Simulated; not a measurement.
# MnGe (P2_13): which magnetic order lies lowest, part 2 of 4

Aim: at the geometry relaxed with parallel moments, start MnGe (P2_13) in several magnetic orders and compare their energies.

DFT PBE, scalar-relativistic, plane waves, PAW. Earlier steps stand in the parts before.

**3. Antiferromagnetic, in the cell as typed**

Contents of input.yaml:

```yaml
crystal:
  lattice:
    - [4.7579524218, 0.0, 0.0]
    - [0.0, 4.7579524218, 0.0]
    - [0.0, 0.0, 4.7579524218]
  atoms:
    - { symbol: Mn, position: [0.6364756487, 0.1364756487, 0.3635243513], spin: 3.5 }
    - { symbol: Mn, position: [0.1364756487, 0.3635243513, 0.6364756487], spin: 3.5 }
    - { symbol: Mn, position: [0.3635243513, 0.6364756487, 0.1364756487], spin: -3.5 }
    - { symbol: Mn, position: [0.8635243513, 0.8635243513, 0.8635243513], spin: -3.5 }
    - { symbol: Ge, position: [0.3428834497, 0.8428834497, 0.6571165503] }
    - { symbol: Ge, position: [0.8428834497, 0.6571165503, 0.3428834497] }
    - { symbol: Ge, position: [0.6571165503, 0.3428834497, 0.8428834497] }
    - { symbol: Ge, position: [0.1571165503, 0.1571165503, 0.1571165503] }
basis:
  ecutwfc: 420
  ecutrho_ratio: 4
kpoints:
  mp_grid: { grid: [8, 8, 8] }
hamiltonian:
  xc: pbe
scf:
  occupations: { method: gaussian, width: 0.05 }
  lower_state_search: "off"
output:
  forces: true
  stress: true
  eigenvalues: true
  populations: true
magnetization:
  spin_polarized: true
```

Command:

```console
> dft run input.yaml --threads 2 --pin off --max-ram 5120MiB --backend cpu --events-out ev --progress --plain --runs-dir out
```

The log of the run:

```text
Warning: RAYON_NUM_THREADS=2 ignored (pool sized by the plan → 2); use --threads N
Engine: dft, aarch64-unknown-linux-gnu
Pseudopotentials: kind: paw
Pseudopotential: Mn, paw, valence charge 15, recommended cutoff 420 eV (normal), Mn.paw
Pseudopotential: Ge, paw, valence charge 14, recommended cutoff 420 eV (normal), Ge.paw
Functional definition: PBE
  parameter kappa = 0.804
  parameter beta = 0.06672455060314922
  exchange = pbe_x(kappa = kappa, mu = beta*pi^2/3)
  correlation = pbe_c(beta = beta)
Crystal: 8 atoms, lattice volume = 107.711 Å³
Basis set: ecut = 420 eV, 2103 PW (Γ), exchange–correlation on 64×64×64 points (8 copies of the dense FFT grid, shifted against one another)
Bands: 78, of which v1, the nominal top of the filled ones, is band 58 counted from 1 (57 counted from 0)
Symmetry: 2 space group operations
Space group: P21 (ITA 4), of the structure as read, at distance tolerance 4.8e-5 Å
Magnetic group: BNS 19.27 (UNI 125), of the structure as read, at distance tolerance 4.8e-5 Å
k-points: 170 of 512 (time reversal used)
Non-local potential: Mn, projectors of the file, l = 0: 3, l = 1: 2, l = 2: 3, l = 3: 1
Non-local potential: Ge, projectors of the file, l = 0: 2, l = 1: 2, l = 2: 3, l = 3: 1
PAW form: soft (Blöchl's): semilocal exchange-correlation on the pseudo side does not see the compensation charge
PAW one-centre angular grid: Mn, 590 points (default); XC on 64 Gauss nodes
PAW one-centre angular grid: Ge, 590 points (default); XC on 64 Gauss nodes
Initial density: superposition of atomic densities (chi_scale 0.1, normalization cell)
Starting moments: Σ|m| = 14 μB on 4 of 8 sites
Starting magnetic order: altermagnet, d-wave, planar spin-momentum locking; spin-degenerate planes through Γ normal to [0 0 1], [0 1 0] of the run's lattice
Initial wavefunctions: pseudopotential atomic-orbital guess
Functional: x = pbe(κ = 0.804, μ = 0.2195149727645171), c = pbe(β = 0.06672455060314922)
SCF iter   1: F=—  HF=-32775.854594 eV  |F-HF|=—  |Δ(HF+E_count)|=         —  Δρ=4.91e-2 (↑4.91e-2 ↓4.91e-2)  dr2=4.05e0  dr2_m=1.74e0  M=-0.000 μB ∫|m|=11.184 μB  β_m=0.30  ethr=3.10e-3  ⟨swp⟩=4.0  Hψ=80986  notcnv=0  defer=835
preconditioner: auto → Kerker (q_TF=auto, 2.762 Å⁻¹)  [metal: Δε(μ)=0.007 eV  Ē_g=17.247 eV  σ=0.050 eV  W_gap=0.07  n_scr=32 (ndim 8)  ℏωp=32.8 eV  f_vac=0.000  D(μ)=4.50/eV (n_scr^D=32)]
spin=Collinear: Kerker preconditioning applied to the charge; magnetization (m = ρ↑ − ρ↓) channel mixes plain (no charge-response kernel on spin).
SCF iter   2: F=—  HF=-32775.433034 eV  |F-HF|=—  |Δ(HF+E_count)|=   4.22e-1  Δρ=4.54e-2 (↑4.54e-2 ↓4.54e-2)  dr2=1.14e0  dr2_m=1.84e0  M=0.000 μB ∫|m|=11.235 μB  β_m=0.30  ethr=3.10e-3  ⟨swp⟩=2.0  Hψ=33224  notcnv=0  defer=4030
Mixer restart at iter 2: flushing history
spin-set hold released at iteration 2 (the charge has settled, or the pull on large starting moments outlasts its swing): the magnetisation degrees of freedom join the quasi-Newton model from the next iteration; the mixer history was flushed
SCF iter   3: F=—  HF=-32775.513179 eV  |F-HF|=—  |Δ(HF+E_count)|=   8.01e-2  Δρ=3.74e-2 (↑3.74e-2 ↓3.74e-2)  dr2=7.33e-1  dr2_m=1.26e0  M=-0.000 μB ∫|m|=10.946 μB  β_m=0.48  ethr=9.82e-4  ⟨swp⟩=2.0  Hψ=25122  notcnv=0  defer=4030
SCF iter   4: F=—  HF=-32775.692343 eV  |F-HF|=—  |Δ(HF+E_count)|=   1.79e-1  Δρ=1.30e-2 (↑1.30e-2 ↓1.30e-2)  dr2=6.58e-2  dr2_m=1.59e-1  M=0.000 μB ∫|m|=9.810 μB  β_m=0.71  ethr=6.32e-4  ⟨swp⟩=2.7  Hψ=33361  notcnv=0  defer=4030
SCF iter   5: F=—  HF=-32775.745849 eV  |F-HF|=—  |Δ(HF+E_count)|=   5.35e-2  Δρ=5.49e-3 (↑5.48e-3 ↓5.49e-3)  dr2=4.60e-2  dr2_m=1.81e-2  M=-0.000 μB ∫|m|=9.020 μB  β_m=0.79  ethr=5.68e-5  ⟨swp⟩=2.1  Hψ=40814  notcnv=0  defer=4026
SCF iter   6: F=—  HF=-32775.746257 eV  |F-HF|=—  |Δ(HF+E_count)|=   4.09e-4  Δρ=2.57e-3 (↑2.57e-3 ↓2.55e-3)  dr2=3.10e-3  dr2_m=5.31e-3  M=0.000 μB ∫|m|=8.884 μB  β_m=0.89  ethr=3.96e-5  ⟨swp⟩=2.0  Hψ=30552  notcnv=0  defer=4026
SCF iter   7: F=—  HF=-32775.751880 eV  |F-HF|=—  |Δ(HF+E_count)|=   5.62e-3  Δρ=7.26e-4 (↑6.63e-4 ↓7.26e-4)  dr2=1.44e-3  dr2_m=9.69e-5  M=-0.001 μB ∫|m|=8.530 μB  β_m=0.95  ethr=2.67e-6  ⟨swp⟩=2.0  Hψ=42785  notcnv=0  defer=4026
SCF iter   8: F=—  HF=-32775.752153 eV  |F-HF|=—  |Δ(HF+E_count)|=   2.73e-4  Δρ=1.20e-3 (↑1.20e-3 ↓1.02e-3)  dr2=6.50e-3  dr2_m=2.56e-5  M=0.009 μB ∫|m|=8.493 μB  β_m=0.72  ethr=1.24e-6  ⟨swp⟩=2.0  Hψ=36871  notcnv=0  defer=4026  recentre
SCF iter   9: F=—  HF=-32775.751891 eV  |F-HF|=—  |Δ(HF+E_count)|=   2.62e-4  Δρ=1.23e-3 (↑9.99e-4 ↓1.23e-3)  dr2=6.60e-3  dr2_m=3.04e-5  M=-0.009 μB ∫|m|=8.488 μB  β_m=0.51  ethr=1.24e-6  ⟨swp⟩=2.0  Hψ=39247  notcnv=0  defer=4026
SCF iter  10: F=—  HF=-32775.751601 eV  |F-HF|=—  |Δ(HF+E_count)|=   2.89e-4  Δρ=1.87e-4 (↑1.87e-4 ↓1.69e-4)  dr2=5.98e-5  dr2_m=1.42e-5  M=0.000 μB ∫|m|=8.481 μB  β_m=0.76  ethr=1.24e-6  ⟨swp⟩=2.0  Hψ=26123  notcnv=0  defer=4026
SCF iter  11: F=—  HF=-32775.751591 eV  |F-HF|=—  |Δ(HF+E_count)|=   1.02e-5  Δρ=9.07e-5 (↑8.95e-5 ↓9.07e-5)  dr2=2.88e-5  dr2_m=7.35e-7  M=-0.000 μB ∫|m|=8.468 μB  β_m=0.88  ethr=5.16e-8  ⟨swp⟩=2.0  Hψ=30260  notcnv=0  defer=4026
SCF iter  12: F=—  HF=-32775.751590 eV  |F-HF|=—  |Δ(HF+E_count)|=   1.39e-6  Δρ=2.42e-5 (↑2.17e-5 ↓2.42e-5)  dr2=1.56e-6  dr2_m=7.62e-8  M=0.000 μB ∫|m|=8.470 μB  β_m=0.94  ethr=2.48e-8  ⟨swp⟩=2.0  Hψ=28096  notcnv=0  defer=4026
SCF iter  13: F=—  HF=-32775.751590 eV  |F-HF|=—  |Δ(HF+E_count)|=   3.13e-7  Δρ=1.78e-5 (↑1.78e-5 ↓1.77e-5)  dr2=1.10e-6  dr2_m=2.78e-8  M=-0.000 μB ∫|m|=8.470 μB  β_m=0.97  ethr=1.34e-9  ⟨swp⟩=1.1  Hψ=22917  notcnv=0  defer=4026
SCF iter  14: F=—  HF=-32775.751590 eV  |F-HF|=—  |Δ(HF+E_count)|=   5.24e-8  Δρ=1.23e-5 (↑1.23e-5 ↓1.14e-5)  dr2=4.57e-7  dr2_m=1.23e-8  M=0.000 μB ∫|m|=8.470 μB  β_m=0.77  ethr=9.50e-10  ⟨swp⟩=2.1  Hψ=29714  notcnv=0  defer=4026
SCF iter  15: F=-32775.751590 eV  HF=-32775.751590 eV  |F-HF|=6.07e-8  |Δ(HF+E_count)|=   5.77e-8  Δρ=4.72e-6 (↑4.72e-6 ↓4.24e-6)  dr2=6.29e-8  dr2_m=2.31e-9  M=0.000 μB ∫|m|=8.470 μB  ethr=8.62e-11  ⟨swp⟩=8.3  Hψ=116048  notcnv=0
SCF 1 converged in 15 iterations: F = -32775.751590 eV  dr2 = 6.29e-8
SCF converged after 15 iterations
Magnetization: 0.0000 μB (58.0000 up, 58.0000 down)
Absolute magnetization: 8.4785 μB (∫|ρ↑−ρ↓|, with the PAW one-centre terms)
Spin contamination: 3.4065 ħ² per cell (⟨S²⟩ above its minimum at these occupations)
Per-site moments (μB) at R_I (Å): [(1.8880456421840974, 0.9980428483014544), (1.8880456421840974, 0.9980428483014544), (-1.8880440368141898, 0.9980428483014544), (-1.8880440368141886, 0.9980428483014541), (0.002852673250293342, 0.9980428483014544), (0.0028526732502936586, 0.9980428483014544), (-0.0028527446050273667, 0.9980428483014544), (-0.002852744605028024, 0.9980428483014541)]
Free energy (F): -32775.751590 eV
Harris-Foulkes:  -32775.751590 eV  (|F-HF|=6.07e-8)
Internal energy: -32775.744461 eV  (E = F + TS)
E sigma→0 (E₀):  -32775.748025 eV
Entropy (-TS):   -0.007129 eV (-0.891 meV/atom)
Fermi energy:    16.191882 eV
--- Per-component energies (eV) ---
  E_band       = -1039.585555
  E_kinetic    = 1684.042800
  E_local      = -14796.303184  (includes V_loc(G=0)·N_el)
  E_nonlocal   = 2644.337788
  E_hartree    = 6367.888977
  E_xc         = -763.993731
  E_vxc        = -850.297271  (∫ρ·V_xc dr)
  E_paw        = -13285.601185  (= ΣΔE_a)
  E_vpaw       = -2457.170071  (= ΣTr[D̂ρ^β])
  E_aug_tail   = 0.001271  (compensation charges beyond the density's cutoff)
  E_ewald      = -14626.117197
  E_smearing   = -0.007129  (= −TS)
  E_closure    = 0.000000  (closes the sum)
  Σ components = -32775.751590   (vs F -32775.751590, Δ=0.00e0)
--- Forces (eV/Å), atoms counted from 1 ---
  atom   1  Mn    -0.12532328     0.15096222     0.26354736
  atom   2  Mn    -0.12532328    -0.15096222    -0.26354736
  atom   3  Mn     0.12532440     0.15096544    -0.26355459
  atom   4  Mn     0.12532440    -0.15096544     0.26355459
  atom   5  Ge    -0.02329722     0.01042013     0.09998329
  atom   6  Ge    -0.02329722    -0.01042013    -0.09998329
  atom   7  Ge     0.02329197     0.01043257    -0.09996684
  atom   8  Ge     0.02329197    -0.01043257     0.09996684
  max |Σ_I F_I| component: 8.25e-6 eV/Å
--- Stress (GPa, compression-positive) ---
       -2.226685       0.000000       0.000000
        0.000000       0.870544      -0.000023
        0.000000      -0.000022      -0.138002
  P = ⅓ Tr σ = -0.4980 GPa (-4.980 kbar)
--- Band table (eV; the first three rows and the last of 340) ---
  k-point 0 ↑: bands = ["-63.8262", "-63.8198", "-61.7203", "-61.7133", "-32.6405", "-32.6352", "-32.5955", "-32.5843", "-32.5719", "-32.5420", "-30.6048", "-30.5894", "-30.5450", "-30.5034", "-30.4836", "-30.4657", "-8.3261", "-8.3214", "-8.3205", "-8.2950", "-8.2901", "-8.2883", "-8.2739", "-8.2727", "-8.2669", "-8.2536", "-8.2509", "-8.2469", "-8.2312", "-8.2293", "-8.2257", "-8.2221", "-8.2193", "-8.2058", "-8.2052", "-8.2044", "3.2630", "7.8560", "7.8572", "7.8945", "11.5170", "11.5537", "11.5549", "12.8541", "12.9059", "13.1501", "13.5276", "13.7594", "13.7812", "13.8345", "14.0682", "14.3648", "14.6295", "14.8728", "15.0804", "15.7164", "15.9121", "15.9963", "16.2154", "16.8685", "17.1013", "17.2363", "17.5894", "18.2661", "18.3964", "18.8167", "19.5643", "19.6117", "19.9337", "20.2084", "20.3873", "21.3216", "22.7497", "22.8481", "22.9738", "24.1866", "24.8317", "24.8391"]
  k-point 1 ↑: bands = ["-63.8262", "-63.8198", "-61.7203", "-61.7133", "-32.6405", "-32.6353", "-32.5955", "-32.5843", "-32.5719", "-32.5420", "-30.6048", "-30.5894", "-30.5450", "-30.5033", "-30.4836", "-30.4657", "-8.3257", "-8.3225", "-8.3199", "-8.2950", "-8.2893", "-8.2856", "-8.2762", "-8.2710", "-8.2667", "-8.2553", "-8.2517", "-8.2444", "-8.2341", "-8.2322", "-8.2274", "-8.2217", "-8.2197", "-8.2105", "-8.2016", "-8.1990", "3.3640", "7.2042", "7.9364", "8.3676", "11.1102", "11.6002", "12.0828", "12.3750", "12.7569", "13.3386", "13.6117", "13.8014", "13.8790", "13.9237", "14.0440", "14.3600", "14.6977", "14.9137", "14.9553", "15.6372", "15.9215", "16.0152", "16.2929", "16.8618", "17.0671", "17.2016", "17.6045", "18.1486", "18.3932", "18.7513", "19.2254", "19.6718", "20.1223", "20.2890", "20.4564", "21.7900", "22.1399", "23.1667", "23.5539", "23.7268", "24.1839", "24.5616"]
  k-point 2 ↑: bands = ["-63.8262", "-63.8198", "-61.7203", "-61.7133", "-32.6405", "-32.6355", "-32.5956", "-32.5844", "-32.5718", "-32.5420", "-30.6049", "-30.5894", "-30.5450", "-30.5033", "-30.4835", "-30.4659", "-8.3243", "-8.3235", "-8.3188", "-8.2987", "-8.2848", "-8.2834", "-8.2748", "-8.2715", "-8.2635", "-8.2599", "-8.2526", "-8.2407", "-8.2394", "-8.2375", "-8.2304", "-8.2223", "-8.2211", "-8.2147", "-8.1961", "-8.1926", "3.6635", "6.4090", "8.1171", "8.7098", "10.8906", "11.7478", "11.9158", "12.2768", "12.6135", "13.2837", "13.6418", "13.8398", "13.9192", "14.1491", "14.2785", "14.3320", "14.6743", "14.8401", "15.0018", "15.4311", "15.8906", "16.1172", "16.3874", "16.7995", "16.8567", "17.2552", "17.7550", "18.0689", "18.3215", "18.5383", "18.9449", "19.8679", "20.3285", "20.5008", "20.7175", "21.8361", "21.9618", "23.0558", "23.4721", "23.7101", "23.8736", "24.5329"]
  k-point 169 ↓: bands = ["-63.8230", "-63.8230", "-61.7167", "-61.7167", "-32.6401", "-32.6401", "-32.5908", "-32.5908", "-32.5545", "-32.5545", "-30.5971", "-30.5971", "-30.5310", "-30.5310", "-30.4683", "-30.4683", "-8.3063", "-8.3063", "-8.3010", "-8.3010", "-8.3002", "-8.3002", "-8.2971", "-8.2971", "-8.2457", "-8.2457", "-8.2405", "-8.2405", "-8.2383", "-8.2383", "-8.2346", "-8.2346", "-8.2093", "-8.2093", "-8.2059", "-8.2059", "6.7418", "6.7418", "6.7653", "6.7653", "10.1789", "10.1789", "10.2682", "10.2682", "13.6501", "13.6501", "13.7046", "13.7046", "14.1284", "14.1284", "14.3210", "14.3210", "15.2853", "15.2853", "15.7347", "15.7347", "16.0895", "16.0895", "16.5496", "16.5496", "16.8487", "16.8487", "17.4627", "17.4627", "20.2896", "20.2896", "20.3550", "20.3550", "21.5331", "21.5331", "21.7187", "21.7187", "24.3626", "24.3626", "24.4769", "24.4769", "25.9112", "25.9112"]
--- Löwdin populations: 8 sites ---
  site symbol       q [e]    m [muB]
     0     Mn     14.5323     2.0476
     1     Mn     14.5323     2.0476
     2     Mn     14.5323    -2.0476
     3     Mn     14.5323    -2.0476
     4     Ge     14.3041     0.0151
     5     Ge     14.3041     0.0151
     6     Ge     14.3041    -0.0151
     7     Ge     14.3041    -0.0151
  spilling = 0.005640 (of n_electrons = 116.000000)
```

It took 7.3 min on 2 threads of Arm Neoverse N1, shared host; peak memory 1.9 GiB.

In short: volume 13.464 Å³/atom, pressure -0.50 GPa, a metal on this mesh, moments in the atoms' spheres Mn 1.89, -1.89 μB.

In this order, neighbours among magnetic atoms: 2 of 6 parallel, 10 of 18 parallel (shell by shell, nearest first).

(Part 2 of 4 ends here.)
